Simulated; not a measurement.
# Cu on Pd (Palladium) (100), part 3 of 3

Aim: for Pd (Palladium), compare the adsorption sites of Cu.

DFT RPBE, scalar-relativistic, plane waves, PAW.

### Step 4. Cu put at a hollow over Pd site

Contents of input.yaml:

```yaml
crystal:
  lattice:
    - [2.8139136295, 0.0, 0.0]
    - [0.0, 2.8139136295, 0.0]
    - [0.0, 0.0, 24.9692122274]
  atoms:
    - { symbol: Pd, position: [0.5, 0.5, 0.34041923] }
    - { symbol: Pd, position: [0.0, 0.0, 0.4201068625] }
    - { symbol: Pd, position: [0.5, 0.5, 0.4990670591] }
    - { symbol: Pd, position: [0.0, 0.0, 0.5777617108] }
    - { symbol: Cu, position: [0.5, 0.5, 0.6514524618] }
basis:
  ecutwfc: 420
kpoints:
  mp_grid: { grid: [10, 10, 1] }
hamiltonian:
  xc: rpbe
scf:
  occupations: { method: gaussian, width: 0.1 }
output:
  forces: true
  eigenvalues: true
  write_density: true
  write_potential: true
  elf: true
  volumetric_format: npy
relax:
  adjacent_minimum: "off"
  f_tol: 0.03
  max_steps: 70
  constraints: [{ sites: [0, 1] }]
efield:
  axis: 3
  dipole_correction: true
```

Started as:

```bash
$ dft run input.yaml --threads 1 --pin off --max-ram 2560MiB --backend cpu --events-out ev --progress --plain --runs-dir out
```

The program printed:

```text
[... 72 lines left out ...]
SCF 3 converged in 12 iterations: F = -34551.551815 eV  dr2 = 4.71e-9
relax step   3: F+E_penalty+E_count = -34551.55181464 eV  Δ(F+E_penalty+E_count) = -1.859e-3 eV  max|allowed force component| = 2.144e-2 eV/Å  Δτ_max = 0.0473 Å  (12 SCF iters, accepted)
WARN: The input density's exchange-correlation potential varies sharply where the density is thin. Do not read a vacuum level from v_tot or v_xc, or from such a field of the output density. On a cell that repeats whose density bears no net charge and no dipole along the vacuum's axis use v_es (v_loc + v_h of the components); under efield.dipole_correction with no amplitude use v_es + v_field, which holds any external_charges[].barrier, or the levels of the report's work_function block, which leave it out; under a non-zero efield.amplitude the vacuum is tilted and has no level; on a cell that repeats and bears such a dipole with no correction it is tilted too, and efield.dipole_correction with no amplitude gives each side of its ramp a level where efield: is served; in a cell that repeats whose density bears a net charge (total_charge, or a fill off its count) it is curved and has none; of a slab under crystal.periodic whose density bears no net charge use v_es, which has a level on each side, short of where the two are joined; of another it falls or rises all the way out and has none; of a slab beside external_charges read slab_vacuum_level instead, which it has where they leave it neutral. The grid or the basis barely resolves most such structure, and the values can differ between equally converged runs; as a rule a tighter scf.convergence.dr2_threshold does not remove it. Where the density itself ripples (under the LDA too) a higher basis.ecutwfc lessens it. The files hold the spikes' plane waves up to the density's cutoff. Files: v_tot and the like, and their columns of v_z.tsv (output.write_potential); v_xc and the like, and their columns of v_comp_z.tsv (output.write_potential_components); where files of the output density stand in their place, no point of their own thin density is over the threshold below, and this is of outcome.potential() and, of a run that writes arrays (npy), the arrays of these names. Measured: with its Gaussian average of σ = 0.25 Å subtracted twice, the exchange-correlation potential is over 0.1 eV at 1 of the grid points where the equally averaged density (valence and model cores) is under 1e-3 e/Å³, and 0.100 eV at the most among them, at an averaged density of 9.5e-4 e/Å³. See output.write_potential in the manual, Limitations
SCF converged after 12 iterations
Free energy (F): -34551.551815 eV
Harris-Foulkes:  -34551.551815 eV  (|F-HF|=1.98e-9)
Internal energy: -34551.498708 eV  (E = F + TS)
E sigma→0 (E₀):  -34551.525261 eV
Entropy (-TS):   -0.053107 eV (-10.621 meV/atom)
Fermi energy:    3.983450 eV
Dipole field:    D = 0.023491 V/Å  (p = 0.025666 e·Å, saw-weighted, corrected)
Work function:   Φ+ = 4.2743 eV   Φ− = 4.8609 eV
Levels:          The Fermi level and band energies are counted from a zero that moves with the ramp; work functions are not
--- Per-component energies (eV) ---
  E_band       = -2239.300816
  E_kinetic    = 2350.895948
  E_local      = -160606.924278  (includes V_loc(G=0)·N_el)
  E_nonlocal   = 1264.826921
  E_hartree    = 78744.621375
  E_xc         = -760.106652
  E_vxc        = -954.429854  (∫ρ·V_xc dr)
  E_paw        = -16708.387718  (= ΣΔE_a)
  E_vpaw       = -1782.706836  (= ΣTr[D̂ρ^β])
  E_aug_tail   = 0.001139  (compensation charges beyond the density's cutoff)
  E_efield     = 0.000301  (sawtooth field / dipole correction)
  E_vefield    = -0.204901  (∫n·V_field dr)
  E_ewald      = 61164.051882
  E_core_change = -0.477627  (= ΣΔE_core)
  E_smearing   = -0.053107  (= −TS)
  E_closure    = 0.000000  (closes the sum)
  Σ components = -34551.551815   (vs F -34551.551815, Δ=0.00e0)
--- Forces (eV/Å), atoms counted from 1 ---
  atom   1  Pd     0.00000000     0.00000000     0.08893937
  atom   2  Pd    -0.00000000     0.00000000    -0.08173191
  atom   3  Pd    -0.00000000    -0.00000000    -0.02144322
  atom   4  Pd     0.00000000    -0.00000000     0.00617427
  atom   5  Cu     0.00000000    -0.00000000     0.00804653
  max |Σ_I F_I| component: 1.50e-5 eV/Å
--- Band table (eV; the first three rows and the last of 21) ---
  k-point 0: bands = ["-107.5507", "-79.9062", "-79.8880", "-79.8687", "-79.4354", "-64.8852", "-64.8852", "-64.8158", "-45.7274", "-45.6377", "-45.5716", "-45.5716", "-45.5267", "-45.5267", "-45.5178", "-45.4863", "-45.4863", "-45.1574", "-45.1574", "-45.0470", "-2.4585", "-1.5171", "-0.6659", "-0.4032", "-0.1390", "-0.0163", "0.0472", "0.6689", "1.2530", "1.6573", "1.6573", "1.9613", "2.1263", "2.1263", "2.4292", "2.6317", "2.6813", "2.7789", "2.7789", "2.8364", "3.0775", "3.4073", "3.4532", "3.4532", "3.6876", "3.7093", "3.9442", "4.0417", "4.0417", "5.5756", "6.7244", "8.2777", "8.8837", "9.4340", "10.7194"]
[... 3 lines left out ...]
--- Relaxed structure (3 steps of the walk, 3 accepted, 0 SCFs on fresh bases) ---
  F+E_penalty+E_count = -34551.55181464 eV   max|allowed force component| = 2.144e-2 eV/Å
  atoms:
    - { symbol: Pd, position: [0.5, 0.5, 0.3404192300000001] }
    - { symbol: Pd, position: [0.0, 0.0, 0.42010686250000007] }
    - { symbol: Pd, position: [0.5, 0.5, 0.5000316122394167] }
    - { symbol: Pd, position: [5.338272963481985e-18, 5.475448639777764e-34, 0.5808581205106809] }
    - { symbol: Cu, position: [0.5, 0.5, 0.6492125402647495] }
```

It took 2.7 min on 1 thread of Arm Neoverse N1, shared host; peak memory 0.49 GiB.

Over 3 steps the energy fell by 0.038 eV, and no atom moved more than 0.08 Å.

This gives work function 4.27 eV (top face), 4.86 eV (bottom face); dipole along +c 0.026 e·Å per cell.

Density in a lattice plane of the grid's cell (edges 2.81 and 24.97 Å, at 0.500 of the third edge), which holds Pd and Cu.

Ten even steps from ' ' (0.00 e/Å³) to '@' (55.16 e/Å³):
```
            
            
            
            
            
            
    ..@@..  
            
            
    ..::..  
            
            
    ..::..  
            
            
            
            
            
            
            
```
Columns run along the first of these edges and rows up along the second, over one cell in 6 and 20 even steps from the bottom left corner. Atoms in the plane (fractional): Pd at (0.50, 0.34), Pd at (0.50, 0.50), Cu at (0.50, 0.65).

ELF in the same plane.

Values, 12 rows by 6 columns:
```
0.00 0.00 0.00 0.00 0.00 0.00
0.00 0.00 0.00 0.00 0.00 0.00
0.02 0.02 0.02 0.02 0.02 0.02
0.22 0.16 0.24 0.45 0.24 0.16
0.20 0.19 0.17 0.16 0.17 0.19
0.19 0.32 0.52 0.28 0.52 0.32
0.19 0.18 0.15 0.14 0.15 0.18
0.20 0.31 0.52 0.32 0.52 0.31
0.02 0.03 0.03 0.03 0.03 0.03
0.00 0.00 0.00 0.00 0.00 0.00
0.00 0.00 0.00 0.00 0.00 0.00
0.00 0.00 0.00 0.00 0.00 0.00
```
Columns run along the first of these edges and rows up along the second, over one cell in 6 and 12 even steps from the bottom left corner. Atoms in the plane (fractional): Pd at (0.50, 0.34), Pd at (0.50, 0.50), Cu at (0.50, 0.65).

Both are smooth fields of the valence electrons: close to the nuclei they are not physical.

### Step 5. Adsorption of Cu: the sites compared

No run of the free adsorbate is at hand at this level, so energies count from the lowest end. Places are fractions of a and b; there is one adsorbate per 7.9 Å². Heights count from the highest slab atom, and bonded means within 1.25 times the sum of covalent radii.

| start | ends at | energy over the lowest (eV) | height (Å) | shortest contact (Å) | Δφ, top (eV) | Δ dipole (e·Å) |
| --- | --- | --- | --- | --- | --- | --- |
| top (Pd) at (0.00, 0.00) | (0.00, 0.00), 1 bonded | 0.80 | 2.47 | Cu–Pd 2.47 | -0.73 | +0.033 |
| bridge (Pd-Pd) at (0.00, 0.50) | (0.00, 0.50), 2 bonded | 0.48 | 2.13 | Cu–Pd 2.56 | -0.68 | +0.030 |
| hollow over Pd at (0.50, 0.50) | (0.50, 0.50), 4 bonded | 0.00 | 1.71 | Cu–Pd 2.62 | -0.61 | +0.026 |

### Step 6. What came out

The summary covers parts 1 to 3.

| quantity | value |
| --- | --- |
| Cu: lowest end | from the hollow over Pd start, 4 bonded, 1.71 Å high |

What this shows: It lowers the work function by 0.61 eV, as a dipole layer with its positive end outwards does. A start on a symmetric site keeps its symmetry, so an end may be a saddle point and not a minimum.
